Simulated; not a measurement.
# Rb: a stacking-fault curve

Aim: for Rb, relax the cell and slide the crystal rigidly across a (0 0 1) plane.

Program: an electronic-structure code. Level of theory: DFT PBE, scalar-relativistic, plane waves, PAW. These are calculated values, not measurements.

### 1 The starting structure

Symmetry: Fddd, No. 70, orthorhombic system. Conventional cell: a = 4.902 Å, b = 17.709 Å, c = 17.726 Å, α = 90.00°, β = 90.00°, γ = 90.00°.

As a file:

```
Rb
1.0
     0.00000    8.85439    8.86301
     2.45116    0.00000    8.86301
     2.45116    8.85439    0.00000
Rb
4
Direct
  0.12998 0.87002 0.12998
  0.12002 0.37998 0.12002
  0.87002 0.12998 0.87002
  0.37998 0.12002 0.37998
```

Source of the structure: the Materials Project (structure only).

### 2 Quick check of gap, pressure and forces

Input file input.yaml:

```yaml
crystal:
  lattice:
    - [0.0, 8.854389805, 8.863006515]
    - [2.45116133, 0.0, 8.863006515]
    - [2.45116133, 8.854389805, 0.0]
  atoms:
    - { symbol: Rb, position: [0.12998075, 0.87001925, 0.12998075] }
    - { symbol: Rb, position: [0.12001925, 0.37998075, 0.12001925] }
    - { symbol: Rb, position: [0.87001925, 0.12998075, 0.87001925] }
    - { symbol: Rb, position: [0.37998075, 0.12001925, 0.37998075] }
basis:
  ecutwfc: 420
kpoints:
  mp_grid: { grid: [4, 4, 4] }
hamiltonian:
  xc: pbe
scf:
  occupations: { method: gaussian, width: 0.1 }
output:
  forces: true
  stress: true
  eigenvalues: true
```

The run is started by

```sh
dft run input.yaml --threads 2 --pin off --max-ram 5120MiB --backend cpu --events-out ev --progress --plain --runs-dir out
```

The log of the run, shortened:

```text
Warning: RAYON_NUM_THREADS=2 ignored (pool sized by the plan → 2); use --threads N
[...]
Pseudopotentials: kind: paw
Pseudopotential: Rb, paw, valence charge 9, recommended cutoff 420 eV (normal), Rb.paw
Functional definition: PBE
[...]
Crystal: 4 atoms, lattice volume = 384.717 Å³
Basis set: ecut = 420 eV, 7569 PW (Γ), FFT grids on a1−a2−a3, a2, a3, exchange–correlation on 72×128×128 points (8 copies of the dense FFT grid, shifted against one another)
Bands: 22, of which v1, the nominal top of the filled ones, is band 18 counted from 1 (17 counted from 0)
Symmetry: 8 space group operations
Space group: Fddd (ITA 70), of the structure as read, at distance tolerance 7.3e-5 Å
k-points: 18 of 64
[...]
SCF converged after 6 iterations
Free energy (F): -13069.160533 eV
[...]
E sigma→0 (E₀):  -13069.152864 eV
Entropy (-TS):   -0.015338 eV (-3.835 meV/atom)
Fermi energy:    1.804931 eV
[...]
--- Forces (eV/Å), atoms counted from 1 ---
  atom   1  Rb     0.00000000     0.00983917     0.00000000
  atom   2  Rb     0.00000000    -0.00983917    -0.00000000
  atom   3  Rb    -0.00000000    -0.00983917     0.00000000
  atom   4  Rb     0.00000000     0.00983917    -0.00000000
[...]
--- Stress (GPa, compression-positive) ---
        0.013863       0.000000       0.000000
        0.000000      -0.030694      -0.000000
        0.000000      -0.000000      -0.005979
  P = ⅓ Tr σ = -0.0076 GPa (-0.076 kbar)
--- Band table (eV; the first three rows and the last of 18) ---
[... band rows left out ...]
[...]
```

It took 3.2 s on 2 threads of Arm Neoverse V2, shared host; peak memory 0.54 GiB.

From the probe: pressure 0.0 GPa, largest force 0.01 eV/Å, gap on this mesh none (metal). The gap decides the next run's mesh: 10×10×10 points.

### 3 The relaxation

input.yaml, as its differences from that of step 2:

```diff
@@ -13,3 +13,3 @@
 kpoints:
-  mp_grid: { grid: [4, 4, 4] }
+  mp_grid: { grid: [10, 10, 10] }
 hamiltonian:
@@ -22 +22,6 @@
   eigenvalues: true
+relax:
+  adjacent_minimum: "off"
+  f_tol: 0.005
+  max_steps: 80
+  cell: { stress_tol: 0.05 }
```

The run is started by

```sh
dft run input.yaml --threads 2 --pin off --max-ram 5120MiB --backend cpu --events-out ev --progress --plain --runs-dir out
```

The log of the run:

```text
Warning: RAYON_NUM_THREADS=2 ignored (pool sized by the plan → 2); use --threads N
basis.fft_grid_basis auto: the FFT boxes are laid along the combinations [[1, -1, -1], [0, 1, 0], [0, 0, 1]] of the cell's own vectors, 4.902, 9.196 and 9.187 Å long. The dense box has 36×64×64 points. Along the cell's own vectors, as sized, it would have 90×64×64, 2.50 times as many. basis.fft_grid_basis: typed keeps the cell's own vectors: state it where this run's energies or levels are differenced outside the engine with another run's, or held beside a run that keeps those vectors.
Engine: dft, aarch64-unknown-linux-gnu
[... 3 set-up lines as earlier in the session ...]
  parameter kappa = 0.804
  parameter beta = 0.06672455060314922
  exchange = pbe_x(kappa = kappa, mu = beta*pi^2/3)
  correlation = pbe_c(beta = beta)
Crystal: 4 atoms, lattice volume = 384.717 Å³
Basis set: ecut = 420 eV, 7569 PW (Γ), FFT grids on a1−a2−a3, a2, a3, exchange–correlation on 72×128×128 points (8 copies of the dense FFT grid, shifted against one another)
Bands: 22, of which v1, the nominal top of the filled ones, is band 18 counted from 1 (17 counted from 0)
[... 2 set-up lines as earlier in the session ...]
k-points: 171 of 1000
Non-local potential: Rb, projectors of the file, l = 0: 3, l = 1: 2, l = 2: 2
PAW form: soft (Blöchl's): semilocal exchange-correlation on the pseudo side does not see the compensation charge
PAW one-centre angular grid: Rb, 110 points (default); XC on 64 Gauss nodes
Initial density: superposition of atomic densities (neutral atoms: chi_scale 0, normalization atom), corrected by the library's trained network
Initial wavefunctions: pseudopotential atomic-orbital guess
Functional: x = pbe(κ = 0.804, μ = 0.2195149727645171), c = pbe(β = 0.06672455060314922)
SCF iter   1: F=—  HF=-13069.178582 eV  |F-HF|=—  |Δ(HF+E_count)|=         —  Δρ=5.15e-4  dr2=5.87e-3  ethr=1.77e-3  ⟨swp⟩=7.9  Hψ=18082  notcnv=0
preconditioner: auto → Kerker (q_TF=auto, 1.838 Å⁻¹)  [metal: Δε(μ)=0.011 eV  Ē_g=1.584 eV  σ=0.100 eV  W_gap=0.06  n_scr=44 (ndim 8)  ℏωp=3.8 eV  f_vac=0.000  D(μ)=4.00/eV (n_scr^D=8)]
SCF iter   2: F=—  HF=-13069.178738 eV  |F-HF|=—  |Δ(HF+E_count)|=   1.56e-4  Δρ=3.94e-4  dr2=3.72e-3  ethr=1.63e-5  ⟨swp⟩=2.1  Hψ=7377  notcnv=0  defer=1
SCF iter   3: F=—  HF=-13069.178519 eV  |F-HF|=—  |Δ(HF+E_count)|=   2.19e-4  Δρ=2.12e-4  dr2=8.91e-4  ethr=1.03e-5  ⟨swp⟩=1.8  Hψ=4069  notcnv=0  defer=1
SCF iter   4: F=—  HF=-13069.178438 eV  |F-HF|=—  |Δ(HF+E_count)|=   8.15e-5  Δρ=1.32e-4  dr2=5.13e-5  ethr=2.47e-6  ⟨swp⟩=2.8  Hψ=5882  notcnv=0  defer=1
SCF iter   5: F=—  HF=-13069.178630 eV  |F-HF|=—  |Δ(HF+E_count)|=   1.92e-4  Δρ=2.10e-5  dr2=3.55e-6  ethr=1.43e-7  ⟨swp⟩=3.0  Hψ=6830  notcnv=0  defer=1
SCF iter   6: F=—  HF=-13069.178631 eV  |F-HF|=—  |Δ(HF+E_count)|=   1.01e-6  Δρ=7.90e-6  dr2=7.54e-7  ethr=9.87e-9  ⟨swp⟩=2.0  Hψ=4136  notcnv=0  defer=1
SCF iter   7: F=-13069.178631 eV  HF=-13069.178631 eV  |F-HF|=3.88e-8  |Δ(HF+E_count)|=   1.13e-9  Δρ=2.53e-6  dr2=5.91e-8  ethr=2.78e-10  ⟨swp⟩=6.4  Hψ=20985  notcnv=0
SCF 1 converged in 7 iterations: F = -13069.178631 eV  dr2 = 5.91e-8
relax step   1: F+E_penalty+E_count = -13069.17863093 eV  Δ(F+E_penalty+E_count) = +0.000e0 eV  max|allowed force component| = 1.005e-2 eV/Å  Δτ_max = 0.0000 Å  P = -0.013 GPa  Ω = 384.717 Å³  (7 SCF iters, dr2 threshold 1.00e-7 eV, accepted)
Crystal: 4 atoms, lattice volume = 384.541 Å³
Basis set: ecut = 420 eV, 7553 PW (Γ), FFT grids on a1−a2−a3, a2, a3, exchange–correlation on 72×128×128 points (8 copies of the dense FFT grid, shifted against one another)
Initial density: handed on by an earlier stage of this run
Initial wavefunctions: those handed on with the density
iter 1 solved again at ethr=1.35e-8 eV; its pass at ethr=3.10e-3 eV (dr2=4.86e-6 eV) is discarded
SCF iter   1: F=—  HF=-13069.178743 eV  |F-HF|=—  |Δ(HF+E_count)|=         —  Δρ=3.96e-6  dr2=1.89e-7  ethr=1.35e-8  ⟨swp⟩=3.1  Hψ=24075  notcnv=0
preconditioner: auto → Kerker (q_TF=auto, 1.838 Å⁻¹)  [metal: Δε(μ)=0.010 eV  Ē_g=1.584 eV  σ=0.100 eV  W_gap=0.06  n_scr=44 (ndim 8)  ℏωp=3.8 eV  f_vac=0.000  D(μ)=4.01/eV (n_scr^D=8)]
SCF iter   2: F=—  HF=-13069.178743 eV  |F-HF|=—  |Δ(HF+E_count)|=   2.31e-7  Δρ=3.02e-6  dr2=1.17e-7  ethr=5.25e-10  ⟨swp⟩=1.0  Hψ=3762  notcnv=0
SCF iter   3: F=-13069.178743 eV  HF=-13069.178743 eV  |F-HF|=6.18e-9  |Δ(HF+E_count)|=   3.17e-8  Δρ=1.44e-6  dr2=4.77e-9  ethr=1.75e-11  ⟨swp⟩=4.4  Hψ=18865  notcnv=0
SCF 2 converged in 3 iterations: F = -13069.178743 eV  dr2 = 4.77e-9
relax step   2: F+E_penalty+E_count = -13069.17874314 eV  Δ(F+E_penalty+E_count) = -1.122e-4 eV  max|allowed force component| = 8.721e-3 eV/Å  Δτ_max = 0.0016 Å  P = -0.012 GPa  Ω = 384.541 Å³  energy of the carried Pulay correction = +1.205e-7 eV  (3 SCF iters, dr2 threshold 6.32e-9 eV, accepted)
Crystal: 4 atoms, lattice volume = 382.930 Å³
Basis set: ecut = 420 eV, 7509 PW (Γ), FFT grids on a1−a2−a3, a2, a3, exchange–correlation on 72×128×128 points (8 copies of the dense FFT grid, shifted against one another)
iter 1 solved again at ethr=1.09e-6 eV; its pass at ethr=3.10e-3 eV (dr2=3.93e-4 eV) is discarded
SCF iter   1: F=—  HF=-13069.179010 eV  |F-HF|=—  |Δ(HF+E_count)|=         —  Δρ=2.07e-5  dr2=4.61e-6  ethr=1.09e-6  ⟨swp⟩=3.0  Hψ=24380  notcnv=0
preconditioner: auto → Kerker (q_TF=auto, 1.840 Å⁻¹)  [metal: Δε(μ)=0.004 eV  Ē_g=1.586 eV  σ=0.100 eV  W_gap=0.02  n_scr=44 (ndim 8)  ℏωp=3.8 eV  f_vac=0.000  D(μ)=4.05/eV (n_scr^D=16)]
SCF iter   2: F=—  HF=-13069.179184 eV  |F-HF|=—  |Δ(HF+E_count)|=   1.75e-4  Δρ=1.50e-5  dr2=2.65e-6  ethr=1.28e-8  ⟨swp⟩=2.5  Hψ=6915  notcnv=0
SCF iter   3: F=—  HF=-13069.179185 eV  |F-HF|=—  |Δ(HF+E_count)|=   5.19e-7  Δρ=6.51e-6  dr2=1.42e-7  ethr=7.37e-9  ⟨swp⟩=2.7  Hψ=5639  notcnv=0
SCF iter   4: F=—  HF=-13069.179185 eV  |F-HF|=—  |Δ(HF+E_count)|=   1.30e-7  Δρ=2.69e-6  dr2=3.88e-8  ethr=3.95e-10  ⟨swp⟩=2.2  Hψ=5465  notcnv=0
SCF iter   5: F=-13069.179185 eV  HF=-13069.179185 eV  |F-HF|=1.89e-9  |Δ(HF+E_count)|=   4.02e-8  Δρ=1.07e-6  dr2=3.85e-9  ethr=1.32e-11  ⟨swp⟩=4.3  Hψ=18039  notcnv=0
SCF 3 converged in 5 iterations: F = -13069.179185 eV  dr2 = 3.85e-9
relax step   3: F+E_penalty+E_count = -13069.17918511 eV  Δ(F+E_penalty+E_count) = -4.420e-4 eV  max|allowed force component| = 1.688e-3 eV/Å  Δτ_max = 0.0118 Å  P = -0.001 GPa  Ω = 382.930 Å³  energy of the carried Pulay correction = +1.222e-6 eV  (5 SCF iters, dr2 threshold 4.75e-9 eV, accepted)
Initial wavefunctions: pseudopotential atomic-orbital guess (no wavefunctions were taken with the density)
iter 1 solved again at ethr=2.89e-7 eV; its pass at ethr=3.10e-3 eV (dr2=1.04e-4 eV) is discarded
SCF iter   1: F=—  HF=-13069.179010 eV  |F-HF|=—  |Δ(HF+E_count)|=         —  Δρ=1.30e-6  dr2=4.73e-9  ethr=2.89e-7  ⟨swp⟩=4.6  Hψ=30845  notcnv=0
eigensolver tolerance schedule: the retry pair's looser diagonalisation over-reported the residual by 22025.00 of it (diagonalisation noise at an unbounded share of the residual, at the tolerance the schedule requests for it); recorded, not acted on — ethr = c·dr2/N_el stays at c = 1.0e-1
SCF iter   2: F=—  HF=-13069.179184 eV  |F-HF|=—  |Δ(HF+E_count)|=   1.74e-4  Δρ=7.24e-7  dr2=2.19e-9  ethr=1.31e-11  ⟨swp⟩=4.4  Hψ=11480  notcnv=0
SCF iter   3: F=—  HF=-13069.179184 eV  |F-HF|=—  |Δ(HF+E_count)|=   2.42e-9  Δρ=3.17e-7  dr2=8.87e-10  ethr=6.09e-12  ⟨swp⟩=1.7  Hψ=3949  notcnv=0
SCF iter   4: F=—  HF=-13069.179184 eV  |F-HF|=—  |Δ(HF+E_count)|=  6.58e-10  Δρ=1.27e-7  dr2=1.89e-10  ethr=2.46e-12  ⟨swp⟩=2.0  Hψ=4143  notcnv=0
SCF iter   5: F=-13069.179184 eV  HF=-13069.179184 eV  |F-HF|=9.09e-12  |Δ(HF+E_count)|=  4.55e-11  Δρ=6.07e-8  dr2=1.52e-11  ethr=1.00e-12  ⟨swp⟩=4.1  Hψ=15804  notcnv=0
SCF 4 converged in 5 iterations: F = -13069.179184 eV  dr2 = 1.52e-11
relax step   4: F+E_penalty+E_count = -13069.17918398 eV  Δ(F+E_penalty+E_count) = +1.123e-6 eV  max|allowed force component| = 1.690e-3 eV/Å  Δτ_max = 0.0000 Å  P = -0.001 GPa  Ω = 382.930 Å³  stress off target by 5.85e-3 GPa  SCF on the basis re-selected at this cell (its energy is not comparable with the rows above)  (5 SCF iters)
basis re-selected at this cell: Δ(F+E_penalty+E_count) = +1.123e-6 eV, ΔP = -0.000 GPa vs the last step (what re-selecting the basis moved, of the pressure what is left beyond the Pulay correction that the steps carried, after the strain that the cell walked since its last selection, with what the two solves' SCF thresholds leave and, on support functions, any second-order correction that the steps lacked; it is no measure of the basis error at this ecutwfc). This SCF's stress stands 5.85e-3 GPa from its target on what of the cell is left free (relax.cell.stress_tol is 5.00e-2 GPa) and its largest allowed force component is 1.69e-3 eV/Å (relax.f_tol is 5.00e-3 eV/Å): within both
SCF converged after 5 iterations
Free energy (F): -13069.179184 eV
Harris-Foulkes:  -13069.179184 eV  (|F-HF|=9.09e-12)
Internal energy: -13069.158954 eV  (E = F + TS)
E sigma→0 (E₀):  -13069.169069 eV
Entropy (-TS):   -0.020230 eV (-5.058 meV/atom)
Fermi energy:    1.747536 eV
--- Per-component energies (eV) ---
  E_band       = -485.967438
  E_kinetic    = 762.572870
  E_local      = -2906.296029  (includes V_loc(G=0)·N_el)
  E_nonlocal   = 694.425403
  E_hartree    = 825.749199
  E_xc         = -516.745285
  E_vxc        = -540.271082  (∫ρ·V_xc dr)
  E_paw        = -10472.090278  (= ΣΔE_a)
  E_vpaw       = -147.896954  (= ΣTr[D̂ρ^β])
  E_aug_tail   = -0.000004  (compensation charges beyond the density's cutoff)
  E_ewald      = -1456.774831
  E_smearing   = -0.020230  (= −TS)
  E_closure    = -0.000000  (closes the sum)
  Σ components = -13069.179184   (vs F -13069.179184, Δ=0.00e0)
--- Forces (eV/Å), atoms counted from 1 ---
  atom   1  Rb    -0.00000000    -0.00169042     0.00000000
  atom   2  Rb     0.00000000     0.00169042    -0.00000000
  atom   3  Rb     0.00000000     0.00169042    -0.00000000
  atom   4  Rb    -0.00000000    -0.00169042     0.00000000
  max |Σ_I F_I| component: 1.63e-19 eV/Å
--- Stress (GPa, compression-positive) ---
       -0.005854       0.000000       0.000000
        0.000000       0.000259      -0.000000
        0.000000      -0.000000       0.003671
  P = ⅓ Tr σ = -0.0006 GPa (-0.006 kbar)
--- Band table (eV; the first three rows and the last of 171) ---
  k-point 0: bands = ["-27.2574", "-27.2531", "-27.2527", "-27.2486", "-11.4136", "-11.4040", "-11.3972", "-11.3871", "-11.3061", "-11.3007", "-11.2990", "-11.2935", "-11.2930", "-11.2896", "-11.2830", "-11.2799", "-0.1570", "1.6883", "1.7142", "2.1670", "2.1856", "2.6917"]
  k-point 1: bands = ["-27.2570", "-27.2529", "-27.2525", "-27.2485", "-11.4113", "-11.4018", "-11.3950", "-11.3851", "-11.3130", "-11.3086", "-11.3049", "-11.2995", "-11.2927", "-11.2914", "-11.2834", "-11.2814", "-0.0660", "1.7101", "1.7573", "2.2564", "2.2930", "2.7329"]
  k-point 2: bands = ["-27.2561", "-27.2524", "-27.2520", "-27.2484", "-11.4067", "-11.3964", "-11.3876", "-11.3800", "-11.3309", "-11.3268", "-11.3200", "-11.3143", "-11.2966", "-11.2947", "-11.2861", "-11.2834", "0.2006", "1.8042", "1.8661", "2.5313", "2.5778", "2.8307"]
  k-point 170: bands = ["-27.2550", "-27.2550", "-27.2508", "-27.2508", "-11.3958", "-11.3958", "-11.3523", "-11.3523", "-11.3394", "-11.3394", "-11.3032", "-11.3032", "-11.2962", "-11.2962", "-11.2879", "-11.2879", "0.4160", "0.4160", "2.3381", "2.3381", "2.3748", "2.3748"]
--- Relaxed structure (3 steps of the walk, 3 accepted, 1 SCFs on fresh bases) ---
  F+E_penalty+E_count = -13069.17918398 eV   max|allowed force component| = 1.690e-3 eV/Å   (the final SCF, on the basis selected at the relaxed cell)
  cell:  # Å, volume = 382.9298 Å³
    - [-4.708202558327324e-34, 8.841972514967788, 8.880791603377297]
    - [2.4383067906522142, 2.9730187058647663e-19, 8.880791603377297]
    - [2.4383067906522142, 8.841972514967788, 2.9701283051898105e-19]
  atoms:
    - { symbol: Rb, position: [0.13073895235019112, 0.869261047649809, 0.13073895235019106] }
    - { symbol: Rb, position: [0.119261047649809, 0.3807389523501911, 0.11926104764980888] }
    - { symbol: Rb, position: [0.8692610476498092, 0.13073895235019106, 0.8692610476498092] }
    - { symbol: Rb, position: [0.3807389523501912, 0.11926104764980894, 0.3807389523501911] }
```

Wall time 2.3 min (2 threads of Arm Neoverse V2, shared host); peak memory 1.3 GiB.

Step by step:

```csv
step,energy from step 1 (eV/cell),largest force component (eV/Å),pressure (GPa),volume (Å³)
1,0.0000,0.0101,-0.01,384.72
2,-0.0001,0.0087,-0.01,384.54
3,-0.0006,0.0017,0.00,382.93
4,-0.0006,0.0017,0.00,382.93
```

Step 1 is the start. Step 4 repeats the geometry before it on a plane-wave basis chosen anew for that cell, so its energy need not be comparable with the rows above.

Lengths and angles in the start's conventional setting:

|  | before | after | change |
| --- | --- | --- | --- |
| a (Å) | 4.902 | 4.877 | -0.5 % |
| b (Å) | 17.709 | 17.684 | -0.1 % |
| c (Å) | 17.726 | 17.762 | +0.2 % |
| volume (Å³/atom) | 96.18 | 95.73 | -0.5 % |
| shortest distance (Å) | 4.601 | 4.609 | +0.2 % |
| space group (0.01 Å) | Fddd | Fddd | same |

The run keeps the 8 symmetry operations of the start, so it could not have lowered the symmetry.

(Part 1 of 3 ends here.)
